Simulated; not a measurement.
Relaxation of a periodic cell of 17 atoms, Mg8NO8 (host MgO, host structure Fm-3m, interstitial N), to a largest force component of 0.08 eV/Å in at most 25 steps.

The calculation used an electronic-structure code, DFT PBE-D3(BJ), scalar-relativistic, plane waves, PAW. Settings: PAW set soft_1, cutoff 420 eV, k mesh 2x2x2, fermi-dirac smearing 0.05 eV, spin collinear.

```xyz
17
Lattice="0.0000 3.8970 3.8970 3.8970 0.0000 3.8970 3.8970 3.8970 0.0000" Properties=species:S:1:pos:R:3:forces:R:3
Mg 0.000 0.000 0.000 -3.64 3.04 3.37
O 1.948 1.948 1.948 5.05 -5.74 -5.47
Mg 1.948 1.948 0.000 0.22 0.02 0.10
O 3.897 3.897 1.948 0.00 -0.01 0.01
Mg 1.948 0.000 1.948 0.08 0.09 0.03
O 3.897 1.948 3.897 0.01 0.01 0.00
Mg 3.897 1.948 1.948 -0.11 -0.10 -0.23
O 5.846 3.897 3.897 -0.01 -0.01 0.00
Mg 0.000 1.948 1.948 -2.80 -2.83 -2.48
O 1.948 3.897 3.897 5.07 5.02 5.53
Mg 1.948 3.897 1.948 4.61 4.58 -4.87
O 3.897 5.846 3.897 -5.23 -5.25 5.05
Mg 1.948 1.948 3.897 2.96 -3.55 3.26
O 3.897 3.897 5.846 -5.76 5.03 -5.50
Mg 3.897 3.897 3.897 0.02 0.21 0.09
O 5.846 5.846 5.846 -0.01 0.00 0.01
N 1.013 2.966 2.912 -0.46 -0.52 1.11
```

Q: Where does it end, and by what steps?

A: The run converged. Limits of this set-up: coarse k mesh, a small cell, in which the defect meets its images. After 4 steps the energy has fallen by 4.796 eV; O10 moved furthest, 0.20 Å.

```
step  energy less start (eV)  largest force component (eV/Å)  accepted
   0                  0.0000                           5.759       yes
   1                 -3.2535                           3.246       yes
   2                 -4.7603                           0.478       yes
   3                 -4.7854                           0.197       yes
   4                 -4.7957                           0.027       yes
```

```xyz
17
Lattice="0.0000 3.8970 3.8970 3.8970 0.0000 3.8970 3.8970 3.8970 0.0000" Properties=species:S:1:pos:R:3
Mg -0.054 0.059 0.055
O 2.065 1.837 1.833
Mg 1.936 1.966 -0.015
O 3.905 3.894 1.954
Mg 1.936 -0.012 1.962
O 3.905 1.957 3.890
Mg 3.914 1.966 1.962
O 5.842 3.894 3.891
Mg -0.054 1.895 1.892
O 2.066 4.014 4.011
Mg 2.007 3.955 1.892
O 3.785 5.733 4.011
Mg 2.007 1.895 3.952
O 3.785 4.014 5.730
Mg 3.914 3.885 3.882
O 5.842 5.854 5.851
N 0.976 2.925 2.922
```

Whether the end is a true minimum wasn't checked by a vibrational analysis.

The run took 52 s on 1 thread of Arm Neoverse V2, with other jobs on the host, peak memory 0.47 GiB.
